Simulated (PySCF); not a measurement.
# RaCl at other levels of theory

Starting from one script, swap the method and compare what comes out for RaCl.

The runs use PySCF 2.14.0; method and basis as typed in the scripts.

4 further runs of the same task are left out: 1 for a known fault of the program, 3 that didn't finish.

## Step 1: Starting geometry

RaCl: 2 atoms, charge 0, spin multiplicity 2.

Bond lengths: Ra1–Cl2 2.641 Å.

## Step 2: The run that the others are compared with

File input.py:

```python
from pyscf import gto, scf, tdscf

mol = gto.M(
    atom='Ra 0 0 0; Cl 0 0 2.641',
    basis='crenbl',
    ecp={'Ra': 'crenbl', 'Cl': 'crenbl'},
    charge=0,
    spin=1,
    verbose=4,
)
mf = scf.UHF(mol)
mf.kernel()
td = tdscf.TDHF(mf)
td.nstates = 3
td.kernel()
td.analyze(verbose=3)
mf.dip_moment()
print('orbital energies (hartree):', [e[max(0, n-3):n+3].round(4) for e, n in zip(mf.mo_energy, mol.nelec)])
```

Run with:

```console
OMP_NUM_THREADS=1 python input.py
```

Output:

```text
PySCF version 2.14.0

[INPUT] verbose = 4
[INPUT] num. atoms = 2
[INPUT] num. electrons = 17
[INPUT] charge = 0
[INPUT] spin (= nelec alpha-beta = 2S) = 1
[INPUT] symmetry False subgroup None
[INPUT] Mole.unit = angstrom
[INPUT] Symbol           X                Y                Z      unit          X                Y                Z       unit  Magmom
[INPUT]  1 Ra     0.000000000000   0.000000000000   0.000000000000 AA    0.000000000000   0.000000000000   0.000000000000 Bohr   0.0
[INPUT]  2 Cl     0.000000000000   0.000000000000   2.641000000000 AA    0.000000000000   0.000000000000   4.990766694976 Bohr   0.0

nuclear repulsion = 14.0259010845892
number of shells = 22
number of NR pGTOs = 56
number of NR cGTOs = 56
basis = crenbl
ecp = {'Ra': 'crenbl', 'Cl': 'crenbl'}

******** <class 'pyscf.scf.uhf.UHF'> ********
method = UHF
initial guess = minao
damping factor = 0
level_shift factor = 0
DIIS = <class 'pyscf.scf.diis.CDIIS'>
diis_start_cycle = 1
diis_space = 8
diis_damp = 0
SCF conv_tol = 1e-09
SCF conv_tol_grad = None
SCF max_cycles = 50
direct_scf = True
direct_scf_tol = 1e-13
number electrons alpha = 9  beta = 8
Set gradient conv threshold to 3.16228e-05
init E= -9.25697946837186
[... the frontier-level lines of each cycle are left out ...]

cycle= 1 E= -38.4987116750711  delta_E= -29.2  |g|= 0.579  |ddm|= 26.1
cycle= 2 E= -38.5488553694174  delta_E= -0.0501  |g|= 0.0672  |ddm|= 6.86
cycle= 3 E= -38.5517047473792  delta_E= -0.00285  |g|= 0.0219  |ddm|= 2.32
cycle= 4 E= -38.5522007052869  delta_E= -0.000496  |g|= 0.00521  |ddm|= 0.452
cycle= 5 E= -38.5523389775133  delta_E= -0.000138  |g|= 0.00204  |ddm|= 0.476
cycle= 6 E= -38.5523755946161  delta_E= -3.66e-05  |g|= 0.000963  |ddm|= 0.129
cycle= 7 E= -38.5523863080343  delta_E= -1.07e-05  |g|= 0.00032  |ddm|= 0.0369
cycle= 8 E= -38.5523873341647  delta_E= -1.03e-06  |g|= 0.000101  |ddm|= 0.0112
cycle= 9 E= -38.552387388197  delta_E= -5.4e-08  |g|= 2.86e-05  |ddm|= 0.00391
cycle= 10 E= -38.5523873897766  delta_E= -1.58e-09  |g|= 6.7e-06  |ddm|= 0.000694
cycle= 11 E= -38.5523873898966  delta_E= -1.2e-10  |g|= 2.11e-06  |ddm|= 0.000224
Extra cycle  E= -38.5523873899049  delta_E= -8.24e-12  |g|= 1.19e-06  |ddm|= 2.51e-05
converged SCF energy = -38.5523873899049  <S^2> = 0.75098359  2S+1 = 2.0009833

******** <class 'pyscf.tdscf.uhf.TDHF'> for <class 'pyscf.scf.uhf.UHF'> ********
nstates = 3
deg_eia_thresh = 1.000e-03
wfnsym = None
conv_tol = 1e-05
eigh lindep = 1e-12
eigh level_shift = 0
eigh max_cycle = 100

Excitation energies (eV)
[1.44956589 1.44956589 1.67169359]

** Excitation energies and oscillator strengths **
Excited State   1:      1.44957 eV    855.32 nm  f=0.3249
Excited State   2:      1.44957 eV    855.32 nm  f=0.3249
Excited State   3:      1.67169 eV    741.67 nm  f=0.2030
Dipole moment(X, Y, Z, Debye): -0.00000, -0.00000, -4.96561
orbital energies (hartree): [array([-0.4059, -0.4052, -0.1758,  0.0013,  0.0013,  0.0173]), array([-0.4064, -0.4064, -0.4036, -0.0048,  0.0259,  0.0259])]
```

Run time: 7.1 s. Hardware: 1 thread of Intel Xeon 6975P-C, shared host; peak memory 0.2 GiB.

In short: E(SCF) = -38.552387 Eh, 11 cycles, ⟨S²⟩ = 0.751, μ = 4.97 D, excitations 1.45, 1.45, 1.67 eV.

The bond length is a typed value, not an optimised one.

The absorption lines that the run found.

```
excitation energy (eV)  relative intensity
                  1.45                 100
                  1.67                  31
```

## Step 3: Population analysis

Edit 1 changes step after the SCF: tddft → analyze.

Changes to input.py since step 2:

```diff
@@ -1,2 +1,2 @@
-from pyscf import gto, scf, tdscf
+from pyscf import gto, scf
 
@@ -12,6 +12,3 @@
 mf.kernel()
-td = tdscf.TDHF(mf)
-td.nstates = 3
-td.kernel()
-td.analyze(verbose=3)
+mf.mulliken_pop()
 mf.dip_moment()
```

Run with:

```console
OMP_NUM_THREADS=1 python input.py
```

Output:

```text
[... 36 set-up lines left out, the same as in an earlier log ...]
init E= -9.25697946837186
[... the frontier-level lines of each cycle are left out ...]

cycle= 1 E= -38.4987116750711  delta_E= -29.2  |g|= 0.579  |ddm|= 26.1
cycle= 2 E= -38.5488553694174  delta_E= -0.0501  |g|= 0.0672  |ddm|= 6.86
cycle= 3 E= -38.5517047473792  delta_E= -0.00285  |g|= 0.0219  |ddm|= 2.32
cycle= 4 E= -38.5522007052869  delta_E= -0.000496  |g|= 0.00521  |ddm|= 0.452
cycle= 5 E= -38.5523389775133  delta_E= -0.000138  |g|= 0.00204  |ddm|= 0.476
cycle= 6 E= -38.5523755946161  delta_E= -3.66e-05  |g|= 0.000963  |ddm|= 0.129
cycle= 7 E= -38.5523863080343  delta_E= -1.07e-05  |g|= 0.00032  |ddm|= 0.0369
cycle= 8 E= -38.5523873341647  delta_E= -1.03e-06  |g|= 0.000101  |ddm|= 0.0112
cycle= 9 E= -38.552387388197  delta_E= -5.4e-08  |g|= 2.86e-05  |ddm|= 0.00391
cycle= 10 E= -38.5523873897766  delta_E= -1.58e-09  |g|= 6.7e-06  |ddm|= 0.000694
cycle= 11 E= -38.5523873898966  delta_E= -1.2e-10  |g|= 2.11e-06  |ddm|= 0.000224
Extra cycle  E= -38.5523873899049  delta_E= -8.24e-12  |g|= 1.19e-06  |ddm|= 2.51e-05
converged SCF energy = -38.5523873899049  <S^2> = 0.75098359  2S+1 = 2.0009833
 ** Mulliken pop       alpha | beta **
pop of  0 Ra 6s       -0.93180 | -0.86643
pop of  0 Ra 7s        1.46563 | 1.37847
pop of  0 Ra 8s        0.29876 | 0.41664
pop of  0 Ra 9s        0.27173 | 0.09330
pop of  0 Ra 10s        0.77604 | 0.00255
pop of  0 Ra 6px      -0.11224 | -0.11522
pop of  0 Ra 6py      -0.11224 | -0.11522
pop of  0 Ra 6pz      -0.11960 | -0.11804
pop of  0 Ra 7px       0.68389 | 0.70248
pop of  0 Ra 7py       0.68389 | 0.70248
pop of  0 Ra 7pz       0.71757 | 0.70949
pop of  0 Ra 8px       0.41824 | 0.41007
pop of  0 Ra 8py       0.41824 | 0.41007
pop of  0 Ra 8pz       0.40687 | 0.41470
pop of  0 Ra 9px       0.02040 | 0.01157
pop of  0 Ra 9py       0.02040 | 0.01157
pop of  0 Ra 9pz       0.07853 | -0.00058
pop of  0 Ra 10px       0.00046 | 0.00076
pop of  0 Ra 10py       0.00046 | 0.00076
pop of  0 Ra 10pz       0.02974 | 0.00469
pop of  0 Ra 6dxy     -0.00000 | -0.00000
pop of  0 Ra 6dyz     -0.00003 | -0.00003
pop of  0 Ra 6dz^2    -0.00029 | -0.00023
pop of  0 Ra 6dxz     -0.00003 | -0.00003
pop of  0 Ra 6dx2-y2   -0.00000 | -0.00000
pop of  0 Ra 7dxy      0.00000 | 0.00000
pop of  0 Ra 7dyz      0.00053 | 0.00056
pop of  0 Ra 7dz^2     0.00750 | 0.00612
pop of  0 Ra 7dxz      0.00053 | 0.00056
pop of  0 Ra 7dx2-y2    0.00000 | 0.00000
pop of  0 Ra 8dxy      0.00000 | 0.00000
pop of  0 Ra 8dyz      0.02471 | 0.02330
pop of  0 Ra 8dz^2     0.08756 | 0.05877
pop of  0 Ra 8dxz      0.02471 | 0.02330
pop of  0 Ra 8dx2-y2    0.00000 | 0.00000
pop of  0 Ra 9dxy      0.00000 | 0.00000
pop of  0 Ra 9dyz      0.01517 | 0.01402
pop of  0 Ra 9dz^2     0.01319 | 0.00331
pop of  0 Ra 9dxz      0.01517 | 0.01402
pop of  0 Ra 9dx2-y2    0.00000 | 0.00000
pop of  1 Cl 3s       -0.00002 | -0.00002
pop of  1 Cl 4s       -0.11254 | -0.11217
pop of  1 Cl 5s        0.59168 | 0.58981
pop of  1 Cl 6s        0.50683 | 0.50847
pop of  1 Cl 3px      -0.00033 | -0.00034
pop of  1 Cl 3py      -0.00033 | -0.00034
pop of  1 Cl 3pz      -0.00034 | -0.00034
pop of  1 Cl 4px      -0.00404 | -0.00406
pop of  1 Cl 4py      -0.00404 | -0.00406
pop of  1 Cl 4pz      -0.00430 | -0.00427
pop of  1 Cl 5px       0.42224 | 0.42414
pop of  1 Cl 5py       0.42224 | 0.42414
pop of  1 Cl 5pz       0.43912 | 0.43628
pop of  1 Cl 6px       0.53098 | 0.53275
pop of  1 Cl 6py       0.53098 | 0.53275
pop of  1 Cl 6pz       0.47813 | 0.47947
In total             9.00000 | 8.00000
 ** Mulliken atomic charges   ( Nelec_alpha | Nelec_beta ) **
charge of  0Ra =      0.59847  (     5.20374      4.19779 )
charge of  1Cl =     -0.59847  (     3.79626      3.80221 )
Dipole moment(X, Y, Z, Debye): -0.00000, -0.00000, -4.96561
orbital energies (hartree): [array([-0.4059, -0.4052, -0.1758,  0.0013,  0.0013,  0.0173]), array([-0.4064, -0.4064, -0.4036, -0.0048,  0.0259,  0.0259])]
```

Wall time 0.6 s (1 thread of Intel Xeon 6975P-C, shared host).

Outcome: E(SCF) = -38.552387 Eh (no change), 11 cycles, ⟨S²⟩ = 0.751, μ = 4.97 D.

## Step 4: Pw91 (UKS)

Edit 2 changes functional: none (Hartree–Fock) → pw91; SCF type: UHF → UKS; step after the SCF: tddft → analyze.

Changes to input.py since step 2:

```diff
@@ -1,2 +1,2 @@
-from pyscf import gto, scf, tdscf
+from pyscf import gto, dft
 
@@ -10,8 +10,5 @@
 )
-mf = scf.UHF(mol)
+mf = dft.UKS(mol, xc='pw91')
 mf.kernel()
-td = tdscf.TDHF(mf)
-td.nstates = 3
-td.kernel()
-td.analyze(verbose=3)
+mf.mulliken_pop()
 mf.dip_moment()
```

Run with:

```console
OMP_NUM_THREADS=1 python input.py
```

Output:

```text
[... 20 set-up lines left out, the same as in an earlier log ...]
******** <class 'pyscf.dft.uks.UKS'> ********
method = UKS
[... 13 set-up lines left out, the same as in an earlier log ...]
XC library pyscf.dft.libxc version 7.0.0
    S. Lehtola, C. Steigemann, M. J.T. Oliveira, and M. A.L. Marques.,  SoftwareX 7, 1–5 (2018)
XC functionals = pw91
    J. P. Perdew. In P. Ziesche and H. Eschrig, editors, Proceedings of the 75. WE-Heraeus-Seminar and 21st Annual International Symposium on Electronic Structure of Solids, 11. Berlin, 1991. Akademie Verlag.
    J. P. Perdew, J. A. Chevary, S. H. Vosko, K. A. Jackson, M. R. Pederson, D. J. Singh, and C. Fiolhais.,  Phys. Rev. B 46, 6671 (1992)
    J. P. Perdew, J. A. Chevary, S. H. Vosko, K. A. Jackson, M. R. Pederson, D. J. Singh, and C. Fiolhais.,  Phys. Rev. B 48, 4978 (1993)
    J. P. Perdew. In P. Ziesche and H. Eschrig, editors, Proceedings of the 75. WE-Heraeus-Seminar and 21st Annual International Symposium on Electronic Structure of Solids, 11. Berlin, 1991. Akademie Verlag.
    J. P. Perdew, J. A. Chevary, S. H. Vosko, K. A. Jackson, M. R. Pederson, D. J. Singh, and C. Fiolhais.,  Phys. Rev. B 46, 6671 (1992)
    J. P. Perdew, J. A. Chevary, S. H. Vosko, K. A. Jackson, M. R. Pederson, D. J. Singh, and C. Fiolhais.,  Phys. Rev. B 48, 4978 (1993)
radial grids:
    Treutler-Ahlrichs [JCP 102, 346 (1995); DOI:10.1063/1.469408] (M4) radial grids
[... 1 set-up line left out, the same as in an earlier log ...]
becke partition: Becke, JCP 88, 2547 (1988); DOI:10.1063/1.454033
pruning grids: <function nwchem_prune>
grids dens level: 3
symmetrized grids: False
atomic radii adjust function: <function treutler_atomic_radii_adjust>
small_rho_cutoff = 0
[... 1 set-up line left out, the same as in an earlier log ...]
tot grids = 43864
init E= -10.18436694376
[... the frontier-level lines of each cycle are left out ...]

cycle= 1 E= -39.0376778755441  delta_E= -28.9  |g|= 0.381  |ddm|= 24.7
cycle= 2 E= -38.9549818430625  delta_E= 0.0827  |g|= 0.508  |ddm|= 13.5
cycle= 3 E= -39.1267471913144  delta_E= -0.172  |g|= 0.132  |ddm|= 3.87
cycle= 4 E= -39.1415253597732  delta_E= -0.0148  |g|= 0.0128  |ddm|= 2.33
cycle= 5 E= -39.1416614485333  delta_E= -0.000136  |g|= 0.00361  |ddm|= 0.437
cycle= 6 E= -39.1416714245034  delta_E= -9.98e-06  |g|= 0.00103  |ddm|= 0.0368
cycle= 7 E= -39.1416727474638  delta_E= -1.32e-06  |g|= 0.000212  |ddm|= 0.0303
cycle= 8 E= -39.1416728329241  delta_E= -8.55e-08  |g|= 3.39e-05  |ddm|= 0.0064
cycle= 9 E= -39.1416728351466  delta_E= -2.22e-09  |g|= 4.76e-06  |ddm|= 0.00162
cycle= 10 E= -39.1416728351979  delta_E= -5.13e-11  |g|= 4.34e-07  |ddm|= 9.7e-05
Extra cycle  E= -39.1416728351978  delta_E= 8.53e-14  |g|= 6.63e-07  |ddm|= 9.22e-06
converged SCF energy = -39.1416728351978  <S^2> = 0.75037453  2S+1 = 2.0003745
 ** Mulliken pop       alpha | beta **
pop of  0 Ra 6s       -0.98558 | -0.91061
pop of  0 Ra 7s        1.55139 | 1.45862
pop of  0 Ra 8s        0.24234 | 0.43463
pop of  0 Ra 9s        0.36754 | 0.04856
pop of  0 Ra 10s        0.73422 | 0.00620
pop of  0 Ra 6px      -0.11372 | -0.11640
pop of  0 Ra 6py      -0.11372 | -0.11640
pop of  0 Ra 6pz      -0.11859 | -0.11792
pop of  0 Ra 7px       0.68251 | 0.69977
pop of  0 Ra 7py       0.68251 | 0.69977
pop of  0 Ra 7pz       0.70225 | 0.69998
pop of  0 Ra 8px       0.42235 | 0.40877
pop of  0 Ra 8py       0.42235 | 0.40877
pop of  0 Ra 8pz       0.42081 | 0.41928
pop of  0 Ra 9px       0.02017 | 0.01933
pop of  0 Ra 9py       0.02017 | 0.01933
pop of  0 Ra 9pz       0.04190 | 0.00372
pop of  0 Ra 10px       0.00064 | 0.00077
pop of  0 Ra 10py       0.00064 | 0.00077
pop of  0 Ra 10pz       0.01317 | 0.00585
pop of  0 Ra 6dxy     -0.00000 | -0.00000
pop of  0 Ra 6dyz     -0.00009 | -0.00009
pop of  0 Ra 6dz^2    -0.00052 | -0.00036
pop of  0 Ra 6dxz     -0.00009 | -0.00009
pop of  0 Ra 6dx2-y2   -0.00000 | -0.00000
pop of  0 Ra 7dxy      0.00000 | 0.00000
pop of  0 Ra 7dyz      0.00196 | 0.00197
pop of  0 Ra 7dz^2     0.01253 | 0.00956
pop of  0 Ra 7dxz      0.00196 | 0.00197
pop of  0 Ra 7dx2-y2    0.00000 | 0.00000
pop of  0 Ra 8dxy      0.00000 | 0.00000
pop of  0 Ra 8dyz      0.04047 | 0.03714
pop of  0 Ra 8dz^2     0.13128 | 0.07444
pop of  0 Ra 8dxz      0.04047 | 0.03714
pop of  0 Ra 8dx2-y2    0.00000 | 0.00000
pop of  0 Ra 9dxy      0.00000 | 0.00000
pop of  0 Ra 9dyz      0.02279 | 0.02206
pop of  0 Ra 9dz^2     0.01913 | 0.00278
pop of  0 Ra 9dxz      0.02279 | 0.02206
pop of  0 Ra 9dx2-y2    0.00000 | 0.00000
pop of  1 Cl 3s       -0.00001 | -0.00001
pop of  1 Cl 4s       -0.11824 | -0.11773
pop of  1 Cl 5s        0.63202 | 0.62979
pop of  1 Cl 6s        0.47455 | 0.47597
pop of  1 Cl 3px      -0.00031 | -0.00031
pop of  1 Cl 3py      -0.00031 | -0.00031
pop of  1 Cl 3pz      -0.00031 | -0.00031
pop of  1 Cl 4px      -0.00443 | -0.00445
pop of  1 Cl 4py      -0.00443 | -0.00445
pop of  1 Cl 4pz      -0.00463 | -0.00458
pop of  1 Cl 5px       0.42379 | 0.42583
pop of  1 Cl 5py       0.42379 | 0.42583
pop of  1 Cl 5pz       0.43675 | 0.43223
pop of  1 Cl 6px       0.50389 | 0.50560
pop of  1 Cl 6py       0.50389 | 0.50560
pop of  1 Cl 6pz       0.44800 | 0.44994
In total             9.00000 | 8.00000
 ** Mulliken atomic charges   ( Nelec_alpha | Nelec_beta ) **
charge of  0Ra =      0.43264  (     5.28599      4.28137 )
charge of  1Cl =     -0.43264  (     3.71401      3.71863 )
Dipole moment(X, Y, Z, Debye): -0.00000,  0.00000, -4.94072
orbital energies (hartree): [array([-0.2459, -0.2459, -0.1204, -0.0568, -0.0568, -0.0564]), array([-0.2482, -0.2455, -0.2455, -0.103 , -0.0392, -0.0392])]
```

Run time: 2 s. Hardware: 1 thread of Intel Xeon 6975P-C, shared host.

Outcome: E(SCF) = -39.141673 Eh, 10 cycles, ⟨S²⟩ = 0.750, μ = 4.94 D.

(Part 1 of 2 ends here.)
